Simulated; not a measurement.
Crystal: LiFeN.

```
CELL_PARAMETERS angstrom
3.10060 0.00000 0.00000
-1.55030 2.68520 0.00000
0.00000 0.00000 4.14534
ATOMIC_POSITIONS crystal
Fe 0.33333 0.66667 0.50000
N 0.00000 0.00000 0.50000
Li 0.00000 0.00000 0.00000
```

The cell comes from a database or a generator and needn't be the stable form of this composition.

Base run:

- Program: an electronic-structure code
- Functional: PBE
- Potentials or basis: built-in PAW
- Cutoff: 420 eV (not typed: the program's choice for these potentials)
- k mesh: 8 × 8 × 6
- Occupations: fermi-dirac, width 0.05 eV
- Spin: collinear spin, ferromagnetic start
- Starting moments: [4.5, 0.0, 0.0] μB
- Fixed moment: 4.5 μB

Its results: pressure 28.9 GPa; site moments Fe +2.94; N +0.35; Li +0.05 μB.

Question: After a change of settings the same cell gave: pressure 0.5 GPa; site moments Fe +0.67; N +0.00; Li -0.00 μB. Which change was it?
A. fixed moment from 4.5 μB to 3 μB; moments at the start from [4.5, 0.0, 0.0] to [3.0, 0.0, 0.0]
B. fixed moment from 4.5 μB to 6 μB; moments at the start from [4.5, 0.0, 0.0] to [6.0, 0.0, 0.0]
C. fixed moment from 4.5 μB to 0.8 μB; moments at the start from [4.5, 0.0, 0.0] to [0.8, 0.0, 0.0]
D. fixed moment from 4.5 μB to 3.8 μB; moments at the start from [4.5, 0.0, 0.0] to [3.8, 0.0, 0.0]

Answer: C.

Caveats: the total moment is fixed, so each spin has its own Fermi level; a cell with one magnetic atom can't hold antiferromagnetic order, which such compounds often take; the thresholds are loose for stress; the pressure on the cell as given is tens of GPa (some runs).

Time and hardware: 7 timed runs behind this (PBE single point; inputs of 3 atoms) took 3.2 to 4.8 s of wall time each (median 3.9 s), on 2 threads of Arm Neoverse V1. Launch command: `dft run input.yaml --threads 2 --pin off --max-ram 5632MiB --backend cpu --events-out ev --progress --plain --runs-dir out`. The hosts were shared, so the times are rough. The program was a development build.
